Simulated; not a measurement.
# LuTlSe2 (R-3m): a run that goes wrong, beside a sound one

Two runs on LuTlSe2: the first has a flaw, the second is sound.

All numbers are computed with an electronic-structure code; they aren't measurements. Logs are shortened: lines on timing, memory, paths and dates and some standing lists are left out, and cuts for length are marked.

**1. The structure**

Symmetry: R-3m, No. 166, trigonal system. The conventional cell has a = 4.079 Å, b = 4.079 Å, c = 23.215 Å, α = 90.00°, β = 90.00°, γ = 120.00°. Tl (site symmetry -3m) has 6 Se at 3.31 Å as nearest neighbours. Lu (site symmetry -3m) has 6 Se at 2.82 Å as nearest neighbours. Around Se (site symmetry 3m) lie 3 Lu at 2.82 Å.

The cell comes from a database or a generator and needn't be the stable form of this composition.

**2. A run with an altered input**

The input, input.yaml:

```yaml
crystal:
  lattice:
    - [2.0395459722, 1.1775324161, 7.73832203]
    - [-2.0395459722, 1.1775324161, 7.73832203]
    - [0.0, -2.3550648321, 7.73832203]
  atoms:
    - { symbol: Tl, position: [0.5, 0.5, 0.5] }
    - { symbol: Lu, position: [0.0, 0.0, 0.0] }
    - { symbol: Se, position: [0.26686816, 0.26686816, 0.26686816] }
    - { symbol: Se, position: [0.73313184, 0.73313184, 0.73313184] }
hamiltonian:
  xc: pbesol
  pseudopotentials: { kind: paw }
kpoints:
  mp_grid: { grid: [8, 8, 8] }
  band_path:
    path:
      - [[0.0, 0.0, 0.0], [0.5, 0.0, 0.0], [0.5, 0.1821035949, -0.1821035949]]
      - [[0.8178964051, 0.5, 0.1821035949], [0.5, 0.5, 0.5], [0.0, 0.0, 0.0], [0.3410517975, 0.0, -0.3410517975]]
      - [[0.6589482025, 0.3410517975, 0.0], [0.5, 0.5, 0.0], [0.6589482025, 0.6589482025, 0.1821035949], [0.5, 0.5, 0.5]]
      - [[0.5, 0.0, 0.0], [0.8178964051, 0.3410517975, 0.3410517975]]
    npoints: 14
scf:
  occupations: { method: fermi_dirac, width: 0.05 }
  n_extra_bands: 10
  mixing: { algorithm: anderson, beta: 0.005, ndim: 1 }
  max_iter: 75
output:
  forces: true
  stress: true
  eigenvalues: true
  fatbands: false
```

Potentials or basis: built-in PAW.

Run with:

```sh
> dft run input.yaml --threads 2 --pin off --max-ram 5632MiB --backend cpu --events-out ev --progress --plain --runs-dir out
```

What it wrote:

```text
Warning: RAYON_NUM_THREADS=2 ignored (pool sized by the plan → 2); use --threads N
basis.fft_grid_basis auto: the FFT boxes are laid along the combinations [[1, 0, -1], [0, 1, -1], [0, 0, 1]] of the cell's own vectors, 4.079, 4.079 and 8.089 Å long. The dense box has 30×30×60 points. Along the cell's own vectors, as sized, it would have 60×60×60, 4.00 times as many. Of the 12 symmetry operations that the crystal satisfies within crystal.symmetry.tolerance (time reversal apart; of a slab, those that keep its plane) the dense box along the cell's own vectors carries 12, and the one as laid loses 8 of those. basis.fft_grid_basis: typed keeps the cell's own vectors: state it where this run's energies or levels are differenced outside the engine with another run's, or held beside a run that keeps those vectors.
scf.n_extra_bands = 10 over 35 filled bands (N_el = 70.0): the run solves 45 bands
Engine: dft, aarch64-unknown-linux-gnu
Pseudopotentials: kind: paw
[... 58 lines left out ...]
iteration 31: the SCF's residuals had fallen too slowly under its mixing. It goes on by minimising its free energy, and can end on another state than longer mixing would; under `scf.algorithm: density_mixing` no SCF does so, but by `scf.convergence.dm_fallback`
SCF iter  32: F=—  HF=-36760.773842 eV  |F-HF|=—  |Δ(HF+E_count)|=   1.80e-3  Δρ=1.22e-3  dr2=2.08e-3  ethr=1.43e-6  ⟨swp⟩=8.5  Hψ=28737  notcnv=0
SCF iter  33: F=—  HF=-36760.772609 eV  |F-HF|=—  |Δ(HF+E_count)|=   1.23e-3  Δρ=1.78e-4  dr2=1.31e-4  ethr=1.43e-6  ⟨swp⟩=7.0  Hψ=20678  notcnv=0
SCF iter  34: F=—  HF=-36760.772571 eV  |F-HF|=—  |Δ(HF+E_count)|=   3.86e-5  Δρ=5.10e-5  dr2=5.17e-6  ethr=1.87e-7  ⟨swp⟩=5.7  Hψ=17365  notcnv=0
SCF iter  35: F=—  HF=-36760.772568 eV  |F-HF|=—  |Δ(HF+E_count)|=   2.34e-6  Δρ=1.01e-5  dr2=4.21e-7  ethr=7.39e-9  ⟨swp⟩=4.7  Hψ=9892  notcnv=0
```

Run time: 48 s. Hardware: 2 threads of Arm Neoverse V2, shared host.

The run was cut off at its time limit. The fault, put in on purpose: mixing far too weak (scf.mixing = algorithm anderson, beta 0.005, ndim 1).

**3. Band structure, PBEsol**

input.yaml: that of step 2 with these lines changed.

```diff
@@ -25,4 +25,2 @@
   n_extra_bands: 10
-  mixing: { algorithm: anderson, beta: 0.005, ndim: 1 }
-  max_iter: 75
 output:
@@ -31,2 +29,2 @@
   eigenvalues: true
-  fatbands: false
+  fatbands: true
```

Potentials or basis: built-in PAW.

Run with:

```sh
> dft run input.yaml --threads 2 --pin off --max-ram 5632MiB --backend cpu --events-out ev --progress --plain --runs-dir out
```

It took 22 s on 2 threads of Arm Neoverse V2, shared host; peak memory 0.59 GiB.

It converged, with:

| Quantity | Value |
| --- | --- |
| Free energy | -36760.7726 eV |
| Pressure | -1.6 GPa |
| Largest force | 0.075 eV/Å |
| Band gap on the k mesh | 0.89 eV, indirect (least direct gap 1.65 eV) |
| Band gap along the path | 0.89 eV, indirect (least direct gap 1.65 eV) |

Forces on the atoms (eV/Å):
```
Tl   0.000  0.000  0.000
Lu   0.000  0.000  0.000
Se   0.000  0.000 -0.075
Se   0.000  0.000  0.075
```

Levels at the corners of the path, in eV from the valence-band top:
| point | band 33 | band 34 | band 35 | band 36 | band 37 | band 38 |
| --- | --- | --- | --- | --- | --- | --- |
| Γ | -2.11 | -1.01 | -1.01 | 2.27 | 2.30 | 2.30 |
| L | -2.63 | -1.86 | -1.18 | 1.19 | 1.52 | 2.40 |
| B1 | -2.65 | -2.57 | -2.14 | 1.37 | 1.79 | 3.06 |
| B | -2.65 | -2.57 | -2.14 | 1.37 | 1.79 | 3.06 |
| Z | -0.93 | -0.93 | 0.00 | 1.65 | 2.27 | 2.27 |
| Γ | -2.11 | -1.01 | -1.01 | 2.27 | 2.30 | 2.30 |
| X | -2.92 | -2.37 | -2.22 | 1.41 | 1.83 | 3.04 |
| Q | -2.92 | -2.37 | -2.22 | 1.41 | 1.83 | 3.04 |
| F | -2.46 | -2.45 | -2.08 | 0.89 | 1.21 | 3.69 |
| P1 | -2.50 | -2.22 | -2.03 | 0.98 | 1.27 | 3.22 |
| Z | -0.93 | -0.93 | 0.00 | 1.65 | 2.27 | 2.27 |
| L | -2.63 | -1.86 | -1.18 | 1.19 | 1.52 | 2.40 |
| P | -2.50 | -2.22 | -2.03 | 0.98 | 1.27 | 3.22 |

Caveat: spin-orbit coupling is left out, which as a rule narrows the gap of such compounds by several tenths of an eV; the PAW data sets come from PBE, with cores solved anew for the run's functional, which leaves a small shift of forces and pressure.
